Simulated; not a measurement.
Predict the output of the script below (Python API).

Input file `thga2.cif`:
```cif
data_ThGa2
_cell_length_a 4.249000
_cell_length_b 4.249000
_cell_length_c 4.253000
_cell_angle_alpha 90.00000
_cell_angle_beta 90.00000
_cell_angle_gamma 120.00000
_symmetry_space_group_name_H-M 'P 1'
_symmetry_Int_Tables_number 1
loop_
_symmetry_equiv_pos_as_xyz
'x, y, z'
loop_
_atom_site_label
_atom_site_type_symbol
_atom_site_fract_x
_atom_site_fract_y
_atom_site_fract_z
Th1 Th    0.000000    0.000000    0.000000
Ga2 Ga    0.333333    0.666667    0.500000
Ga3 Ga    0.666667    0.333333    0.500000
```

`run_kconv.py`:
```python
import csv
import warnings

import dft as az
from ase.io import read

warnings.simplefilter("ignore", az.DeckWarning)

atoms = read("thga2.cif")
xtal = az.Crystal.from_ase(atoms)

job = (
    xtal.calculation()
    .mixing("broyden", beta=0.2)
    .accuracy("medium")
    .functional("LDA")
    .scf(extra_bands=16)
    .occupations("Methfessel-Paxton", width=0.1)
)

rows = []
for value in [(2, 2, 2), (3, 3, 3), (4, 4, 3), (5, 5, 4), (6, 6, 5), (8, 8, 7)]:
    data = job.kpoints(*value).run(threads=1, backend="cpu").report
    rows.append((value, data["free_energy_ev"] / len(data["lattice"]["sites"]), data["n_iterations"], data["n_kpoints"]))

with open("kconv.csv", "w", newline="") as handle:
    writer = csv.writer(handle)
    writer.writerow(["mesh", "F/atom (eV)", "iterations", "k-points"])
    writer.writerows([round(v, 5) if isinstance(v, float) else v for v in row] for row in rows)

for row in rows[:-1]:
    shift = 1000 * (row[1] - rows[-1][1])
    print(f"{row[0]}: {shift:+.2f} meV/atom" + ("  (within 2 meV)" if abs(shift) < 2 else ""))
```

`python run_kconv.py` gives:
```text
(2, 2, 2): +143.83 meV/atom
(3, 3, 3): -1.35 meV/atom  (within 2 meV)
(4, 4, 3): +38.48 meV/atom
(5, 5, 4): +9.71 meV/atom
(6, 6, 5): +2.22 meV/atom
```

It writes `kconv.csv`:
```csv
mesh,F/atom (eV),iterations,k-points
"(2, 2, 2)",-6762.62407,9,4
"(3, 3, 3)",-6762.76925,9,6
"(4, 4, 3)",-6762.72942,9,8
"(5, 5, 4)",-6762.7582,9,15
"(6, 6, 5)",-6762.76569,9,21
"(8, 8, 7)",-6762.7679,9,40
```

What to keep in mind:
- A row within the bound is followed by one outside it, so the series isn't shown to be converged.
- Spin-orbit coupling, which matters for elements this heavy, is left out.
- The structure is a deposited one; some such entries were measured under pressure or heat, so a shift against it needn't be the functional's error alone.
- Shifts are counted from the finest mesh, which is itself no proven limit.
- It ran for 6.4 s on 1 thread of Intel(R) Xeon(R) 6975P-C (Granite Rapids), on a shared host, peak memory 0.51 GiB.
